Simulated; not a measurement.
# MoRh (P-6m2): a series of runs

One crystal, MoRh, is run at these levels: BLYP, r2SCAN; tasks: relaxation of cell and atoms.

Everything below comes from runs of the program. Logs are shortened: lines on timing, memory, paths and dates and some standing lists are left out, and cuts for length are marked.

### Step 1. The structure

Symmetry: P-6m2, No. 187, hexagonal system. Conventional cell: a = 2.795 Å, b = 2.795 Å, c = 4.437 Å, α = 90.00°, β = 90.00°, γ = 120.00°. Around Rh (site symmetry -6m2) lie 6 Mo at 2.74 Å and 6 Rh at 2.80 Å. Around Mo (site symmetry -6m2) lie 6 Rh at 2.74 Å and 6 Mo at 2.80 Å.

The cell comes from a database or a generator and needn't be the stable form of this composition.

### Step 2. Relaxation of cell and atoms, BLYP

File input.yaml:

```yaml
crystal:
  lattice:
    - [2.7954327564, 0.0, 0.0]
    - [-1.3977163782, 2.4209157816, 0.0]
    - [0.0, 0.0, 4.437367]
  atoms:
    - { symbol: Rh, position: [0.3333333333, 0.6666666667, 0.0] }
    - { symbol: Mo, position: [0.0, 0.0, 0.5] }
hamiltonian:
  xc: blyp
  pseudopotentials: { kind: paw }
kpoints:
  mp_grid: { grid: [11, 11, 6] }
scf:
  occupations: { method: fermi_dirac, width: 0.05 }
output:
  forces: true
  stress: true
  eigenvalues: true
  write_density: true
  write_potential: true
  elf: true
  volumetric_format: npy
relax:
  f_tol: 0.01
  max_steps: 40
  cell: { stress_tol: 0.05 }
```

Potentials or basis: built-in PAW.

Run with:

```bash
> dft run input.yaml --threads 2 --pin off --max-ram 5632MiB --backend cpu --events-out ev --progress --plain --runs-dir out
```

Standard output:

```text
Warning: RAYON_NUM_THREADS=2 ignored (pool sized by the plan → 2); use --threads N
Engine: dft, aarch64-unknown-linux-gnu
Pseudopotentials: kind: paw
Pseudopotential: Rh, paw, valence charge 17, recommended cutoff 420 eV (normal), Rh.paw
Pseudopotential: Mo, paw, valence charge 14, recommended cutoff 420 eV (normal), Mo.paw
Functional definition: BLYP
  parameter beta = 0.0042
  parameter a = 0.04918
  parameter b = 0.132
  parameter c = 0.2533
  parameter d = 0.349
  exchange = b88_x(beta = beta)
  correlation = lyp_c(a = a, b = b, c = c, d = d)
Crystal: 2 atoms, lattice volume = 30.030 Å³
Basis set: ecut = 420 eV, 591 PW (Γ), exchange–correlation on 40×40×60 points (8 copies of the dense FFT grid, shifted against one another)
Bands: 20, of which v1, the nominal top of the filled ones, is band 16 counted from 1 (15 counted from 0)
Symmetry: 12 space group operations
Space group: P-6m2 (ITA 187), of the structure as read, at distance tolerance 3.1e-5 Å
k-points: 64 of 726 (time reversal used)
Non-local potential: Rh, projectors of the file, l = 0: 3, l = 1: 2, l = 2: 2, l = 3: 1
Non-local potential: Mo, projectors of the file, l = 0: 3, l = 1: 2, l = 2: 2, l = 3: 1
PAW form: soft (Blöchl's): semilocal exchange-correlation on the pseudo side does not see the compensation charge
PAW frozen core: Rh, regenerated for the run's functional, and the local potential with it (the file was generated under x = pbe(κ = 0.804, μ = 0.2195149727645171), c = pbe(β = 0.06672455060314922))
PAW frozen core: Mo, regenerated for the run's functional, and the local potential with it (the file was generated under x = pbe(κ = 0.804, μ = 0.2195149727645171), c = pbe(β = 0.06672455060314922))
PAW one-centre angular grid: Rh, 590 points (default); XC on 64 Gauss nodes
PAW one-centre angular grid: Mo, 590 points (default); XC on 64 Gauss nodes
Initial density: superposition of atomic densities (neutral atoms: chi_scale 0, normalization atom), corrected by the library's trained network
Initial wavefunctions: pseudopotential atomic-orbital guess
Functional: x = b88, c = lyp
SCF iter   1: F=—  HF=-11386.433387 eV  |F-HF|=—  |Δ(HF+E_count)|=         —  Δρ=2.55e-2  dr2=2.55e-1  ethr=1.77e-3  ⟨swp⟩=5.1  Hψ=5280  notcnv=0
preconditioner: auto → none  [metal: Δε(μ)=0.002 eV  Ē_g=5.708 eV  σ=0.050 eV  W_gap=0.01  n_scr=8 (ndim 8)  ℏωp=26.2 eV  f_vac=0.000  D(μ)=1.87/eV (n_scr^D=22)  sad-step TF]
SCF iter   2: F=—  HF=-11386.413562 eV  |F-HF|=—  |Δ(HF+E_count)|=   1.98e-2  Δρ=1.45e-2  dr2=9.93e-2  ethr=8.22e-4  ⟨swp⟩=1.9  Hψ=1912  notcnv=0
SCF iter   3: F=—  HF=-11386.404210 eV  |F-HF|=—  |Δ(HF+E_count)|=   9.35e-3  Δρ=2.81e-3  dr2=3.68e-3  ethr=3.20e-4  ⟨swp⟩=2.0  Hψ=1528  notcnv=0  defer=1
SCF iter   4: F=—  HF=-11386.403930 eV  |F-HF|=—  |Δ(HF+E_count)|=   2.80e-4  Δρ=5.32e-4  dr2=3.71e-5  ethr=1.19e-5  ⟨swp⟩=2.3  Hψ=1675  notcnv=0  defer=1
SCF iter   5: F=—  HF=-11386.403932 eV  |F-HF|=—  |Δ(HF+E_count)|=   2.00e-6  Δρ=1.52e-4  dr2=2.89e-6  ethr=1.20e-7  ⟨swp⟩=3.0  Hψ=2325  notcnv=0  defer=1
SCF iter   6: F=-11386.403934 eV  HF=-11386.403934 eV  |F-HF|=1.91e-8  |Δ(HF+E_count)|=   1.38e-6  Δρ=1.83e-5  dr2=4.25e-8  ethr=3.23e-10  ⟨swp⟩=6.2  Hψ=8249  notcnv=0
[... 58 lines left out ...]
SCF iter   8: F=-11386.425241 eV  HF=-11386.425241 eV  |F-HF|=3.64e-12  |Δ(HF+E_count)|=  1.82e-12  Δρ=1.17e-9  dr2=2.16e-16  ethr=1.00e-12  ⟨swp⟩=1.0  Hψ=1280  notcnv=0
SCF iter   9: F=-11386.425241 eV  HF=-11386.425241 eV  |F-HF|=1.82e-12  |Δ(HF+E_count)|=  1.82e-12  Δρ=1.84e-10  dr2=3.79e-18  ethr=1.00e-12  ⟨swp⟩=1.7  Hψ=3042  notcnv=0
SCF 5 converged in 9 iterations: F = -11386.425241 eV  dr2 = 3.79e-18
relax step   5: F+E_penalty+E_count = -11386.42524122 eV  Δ(F+E_penalty+E_count) = -3.809e-4 eV  max|allowed force component| = 1.735e-17 eV/Å  Δτ_max = 0.0000 Å  P = -0.026 GPa  Ω = 30.962 Å³  stress off target by 3.64e-2 GPa  SCF on the basis re-selected at this cell (its energy is not comparable with the rows above)  (9 SCF iters)
basis re-selected at this cell: Δ(F+E_penalty+E_count) = -3.809e-4 eV, ΔP = +0.007 GPa vs the last step (what re-selecting the basis moved, of the pressure what is left beyond the Pulay correction that the steps carried, after the strain that the cell walked since its last selection, with what the two solves' SCF thresholds leave and, on support functions, any second-order correction that the steps lacked; it is no measure of the basis error at this ecutwfc). This SCF's stress stands 3.64e-2 GPa from its target on what of the cell is left free (relax.cell.stress_tol is 5.00e-2 GPa) and its largest allowed force component is 1.73e-17 eV/Å (relax.f_tol is 1.00e-2 eV/Å): within both
SCF converged after 9 iterations
Free energy (F): -11386.425241 eV
Harris-Foulkes:  -11386.425241 eV  (|F-HF|=1.82e-12)
Internal energy: -11386.411151 eV  (E = F + TS)
E sigma→0 (E₀):  -11386.418196 eV
Entropy (-TS):   -0.014090 eV (-7.045 meV/atom)
Fermi energy:    20.757842 eV
--- Per-component energies (eV) ---
  E_band       = -165.023793
  E_kinetic    = 1013.848600
  E_local      = -2542.102577  (includes V_loc(G=0)·N_el)
  E_nonlocal   = 497.635753
  E_hartree    = 888.522067
  E_xc         = -398.513836
  E_vxc        = -497.832817  (∫ρ·V_xc dr)
  E_paw        = -6822.364800  (= ΣΔE_a)
  E_vpaw       = -413.617736  (= ΣTr[D̂ρ^β])
  E_aug_tail   = 0.000850  (compensation charges beyond the density's cutoff)
  E_ewald      = -4023.613728
  E_core_change = 0.176521  (= ΣΔE_core)
  E_smearing   = -0.014090  (= −TS)
  E_closure    = 0.000000  (closes the sum)
  Σ components = -11386.425241   (vs F -11386.425241, Δ=0.00e0)
--- Forces (eV/Å), atoms counted from 1 ---
  atom   1  Rh     0.00000000     0.00000000    -0.00000000
  atom   2  Mo    -0.00000000     0.00000000     0.00000000
  max |Σ_I F_I| component: 2.54e-17 eV/Å
--- Stress (GPa, compression-positive) ---
       -0.036380      -0.000000      -0.000000
        0.000000      -0.036380       0.000000
       -0.000000       0.000000      -0.005127
  P = ⅓ Tr σ = -0.0260 GPa (-0.260 kbar)
--- Band table (eV; the first three rows and the last of 64) ---
  k-point 0: bands = ["-57.7892", "-40.2977", "-25.7803", "-25.4457", "-25.4457", "-14.4222", "-13.7701", "-13.7701", "13.7340", "15.5717", "18.3382", "18.3382", "18.9638", "19.3808", "19.3808", "20.2116", "20.2116", "22.2954", "23.0389", "23.0389"]
  k-point 1: bands = ["-57.7892", "-40.2981", "-25.7769", "-25.4457", "-25.4457", "-14.4312", "-13.7703", "-13.7703", "14.0149", "15.6506", "18.2776", "18.2776", "18.8096", "19.2555", "19.2555", "20.4478", "20.4478", "21.4518", "23.0479", "23.0479"]
  k-point 2: bands = ["-57.7891", "-40.2989", "-25.7703", "-25.4456", "-25.4456", "-14.4492", "-13.7707", "-13.7707", "14.7569", "15.7981", "18.1977", "18.1977", "18.4084", "19.0210", "19.0210", "19.9780", "20.9164", "20.9164", "23.0065", "23.0065"]
  k-point 63: bands = ["-57.7449", "-40.1298", "-25.7225", "-25.7165", "-25.6501", "-14.5542", "-14.3638", "-14.2715", "16.6729", "16.7317", "17.4183", "17.5186", "18.3130", "19.2532", "20.1958", "20.6646", "21.7718", "23.1470", "27.2970", "29.2260"]
--- Relaxed structure (4 steps of the walk, 3 accepted, 1 SCFs on fresh bases) ---
  F+E_penalty+E_count = -11386.42524122 eV   max|allowed force component| = 1.735e-17 eV/Å   (the final SCF, on the basis selected at the relaxed cell)
  cell:  # Å, volume = 30.9623 Å³
    - [2.822585142576619, 3.6951343031400814e-33, 0.0]
    - [-1.4112925712883095, 2.4444304378158743, 0.0]
    - [0.0, 0.0, 4.487546500361877]
  atoms:
    - { symbol: Rh, position: [0.33333333333333326, 0.6666666666666665, 0.0] }
    - { symbol: Mo, position: [0.0, -2.775557561562891e-17, 0.5] }
```

rho_z.tsv:

```text
# z_ang	rho[e/angstrom^3]
# format = dft-planar-average/11
# lattice	2.822585143	0.000000000	0.000000000
# lattice	-1.411292571	2.444430438	0.000000000
# lattice	0.000000000	0.000000000	4.487546500
# sites	2
# site	45	0.000000000	1.629620292	0.000000000
# site	42	0.000000000	-0.000000000	2.243773250
0.000000	2.293764e0
0.149585	2.149963e0
0.299170	1.766767e0
0.448755	1.276598e0
0.598340	8.311553e-1
0.747924	5.207650e-1
[... 22 lines left out ...]
4.188377	1.766767e0
4.337962	2.149963e0
```

v_z.tsv:

```text
# z_ang	v_es[eV]	v_tot[eV]
# format = dft-planar-average/11
# xc	blyp
# density_cutoff_ev	1680
# datasets	Rh=:simpson_from_first_knot:soft:shift=-227136	Mo=:simpson_from_first_knot:soft:shift=-124106
# lattice	2.822585143	0.000000000	0.000000000
# lattice	-1.411292571	2.444430438	0.000000000
# lattice	0.000000000	0.000000000	4.487546500
# sites	2
# site	45	0.000000000	1.629620292	0.000000000
# site	42	0.000000000	-0.000000000	2.243773250
0.000000	-2.942283e0	-1.849354e1
0.149585	-1.897289e0	-1.720291e1
0.299170	1.081553e0	-1.352212e1
0.448755	5.524034e0	-8.030881e0
0.598340	1.060910e1	-1.726283e0
0.747924	1.519159e1	4.040818e0
[... 22 lines left out ...]
4.188377	1.081553e0	-1.352212e1
4.337962	-1.897289e0	-1.720291e1
```

Run time: 12 s. Hardware: 2 threads of Arm Neoverse V1, shared host; peak memory 0.35 GiB.

What came out:

```yaml
Free_energy: -11386.4252 eV
Relaxed_volume: 15.48 Å³/atom
Relaxed_cell: a = 2.823 Å, b = 2.823 Å, c = 4.488 Å, α = 90.00°, β = 90.00°, γ = 120.00°
Space_group_after_relaxing_to_0.05_Å: P-6m2 (No. 187)
Energy_gained_by_relaxing: 10.7 meV/atom
Ionic_steps: 4
Pressure_after_relaxing: 0.0 GPa
Band_gap_on_the_k_mesh: none (metal or under the smearing width)
```

The path:
```csv
step,energy change (eV),largest force (eV/Å),volume (Å³)
1,0.0000,0.0000,30.03
2,-0.0208,0.0000,31.04
3,-0.0209,0.0000,30.96
4,-0.0213,0.0000,30.96
```

Final structure:
```
Rh Mo
1.0
     2.82259    0.00000    0.00000
    -1.41129    2.44443    0.00000
     0.00000    0.00000    4.48755
Rh Mo
1 1
Cartesian
  0.0000 1.6296 0.0000
  0.0000 0.0000 2.2438
```

Caveat: the plane-wave basis is chosen anew once the cell has moved, so the energies of steps on either side of that aren't comparable; the PAW data sets come from PBE, with cores solved anew for the run's functional, which leaves a small shift of forces and pressure.

### Step 3. Relaxation of cell and atoms, r2SCAN

Changes to input.yaml since step 2:

```diff
@@ -9,3 +9,3 @@
 hamiltonian:
-  xc: blyp
+  xc: r2scan
   pseudopotentials: { kind: paw }
@@ -19,6 +19,2 @@
   eigenvalues: true
-  write_density: true
-  write_potential: true
-  elf: true
-  volumetric_format: npy
 relax:
```

Potentials or basis: built-in PAW.

Run with:

```bash
> dft run input.yaml --threads 2 --pin off --max-ram 5632MiB --backend cpu --events-out ev --progress --plain --runs-dir out
```

Standard output:

```text
Warning: RAYON_NUM_THREADS=2 ignored (pool sized by the plan → 2); use --threads N
Engine: dft, aarch64-unknown-linux-gnu
Pseudopotentials: kind: paw
Pseudopotential: Rh, paw, valence charge 17, recommended cutoff 500 eV (meta_gga), Rh.paw
Pseudopotential: Mo, paw, valence charge 14, recommended cutoff 500 eV (meta_gga), Mo.paw
Functional definition: r2SCAN
  parameter k0 = 0.174
  parameter k1 = 0.065
  parameter a1 = 4.9479
  exchange = r2scan_x(k0 = k0, k1 = k1, a1 = a1)
  correlation = r2scan_c
[... 112 lines left out ...]
--- Forces (eV/Å), atoms counted from 1 ---
  atom   1  Rh    -0.00000000     0.00000000     0.00000000
  atom   2  Mo     0.00000000     0.00000000     0.00000000
  max |Σ_I F_I| component: 9.83e-18 eV/Å
--- Stress (GPa, compression-positive) ---
       -0.043178       0.000000       0.000000
        0.000000      -0.043178       0.000000
        0.000000       0.000000       0.039267
  P = ⅓ Tr σ = -0.0157 GPa (-0.157 kbar)
--- Band table (eV; the first three rows and the last of 64) ---
  k-point 0: bands = ["-59.2476", "-41.1982", "-26.4455", "-26.0402", "-26.0402", "-14.5872", "-13.7741", "-13.7741", "13.9239", "15.8542", "19.0210", "19.0210", "19.7158", "20.2435", "20.2435", "21.1714", "21.1714", "23.1353", "24.4795", "24.4795"]
  k-point 1: bands = ["-59.2476", "-41.1989", "-26.4399", "-26.0402", "-26.0402", "-14.6014", "-13.7744", "-13.7744", "14.2343", "15.9478", "18.9565", "18.9565", "19.5348", "20.0910", "20.0910", "21.4478", "21.4478", "22.2905", "24.4936", "24.4936"]
  k-point 2: bands = ["-59.2475", "-41.2005", "-26.4286", "-26.0400", "-26.0400", "-14.6298", "-13.7749", "-13.7749", "15.0459", "16.1334", "18.8703", "18.8703", "19.0674", "19.8194", "19.8194", "20.7658", "21.9836", "21.9836", "24.4552", "24.4552"]
  k-point 63: bands = ["-59.1818", "-40.9559", "-26.4061", "-26.3621", "-26.3158", "-14.8129", "-14.5606", "-14.3845", "17.0880", "17.1532", "17.8930", "18.0167", "18.9088", "20.0031", "21.1475", "21.6308", "23.0172", "24.5360", "28.9308", "31.1851"]
--- Relaxed structure (4 steps of the walk, 3 accepted, 1 SCFs on fresh bases) ---
  F+E_penalty+E_count = -11383.05779902 eV   max|allowed force component| = 4.337e-18 eV/Å   (the final SCF, on the basis selected at the relaxed cell)
  cell:  # Å, volume = 29.0634 Å³
    - [2.759942460586713, 0.0, 0.0]
    - [-1.3799712302933564, 2.390180283851425, 0.0]
    - [0.0, 0.0, 4.405701774031296]
  atoms:
    - { symbol: Rh, position: [0.33333333333333337, 0.6666666666666667, 0.0] }
    - { symbol: Mo, position: [0.0, -2.7755575615628914e-17, 0.49999999999999994] }
```

It took 29 s on 2 threads of Arm Neoverse V1, shared host; peak memory 0.45 GiB.

What came out:

- Free energy: -11383.0578 eV
- Relaxed volume: 14.53 Å³/atom
- Relaxed cell: a = 2.760 Å, b = 2.760 Å, c = 4.406 Å, α = 90.00°, β = 90.00°, γ = 120.00°
- Space group after relaxing (to 0.05 Å): P-6m2 (No. 187)
- Energy gained by relaxing: 13.4 meV/atom
- Ionic steps: 4
- Pressure after relaxing: 0.0 GPa
- Band gap on the k mesh: none (metal or under the smearing width)

The path:
```csv
step,energy change (eV),largest force (eV/Å),volume (Å³)
1,0.0000,0.0000,30.03
2,-0.0269,0.0000,29.16
3,-0.0272,0.0000,29.06
4,-0.0269,0.0000,29.06
```

Final structure:
```yaml
crystal:
  lattice:
    - [2.75994, 0.00000, 0.00000]
    - [-1.37997, 2.39018, 0.00000]
    - [0.00000, 0.00000, 4.40570]
  atoms:
    - { symbol: Rh, position: [0.33333, 0.66667, 0.00000] }
    - { symbol: Mo, position: [0.00000, 0.00000, 0.50000] }
```

Levels at points of the mesh, in eV from the Fermi level:
```
            k point  band 13  band 14  band 15  band 16  band 17  band 18  band 19  band 20
 (0.00, 0.00, 0.00)    -2.06    -1.53    -1.53    -0.60    -0.60     1.36     2.70     2.70
(0.00, 0.00, -0.50)    -2.93    -2.09    -2.09    -1.72     0.50     0.50     2.61     2.61
```

Caveat: the plane-wave basis is chosen anew once the cell has moved, so the energies of steps on either side of that aren't comparable; the PAW data sets come from PBE, with cores solved anew for the run's functional, which leaves a small shift of forces and pressure.
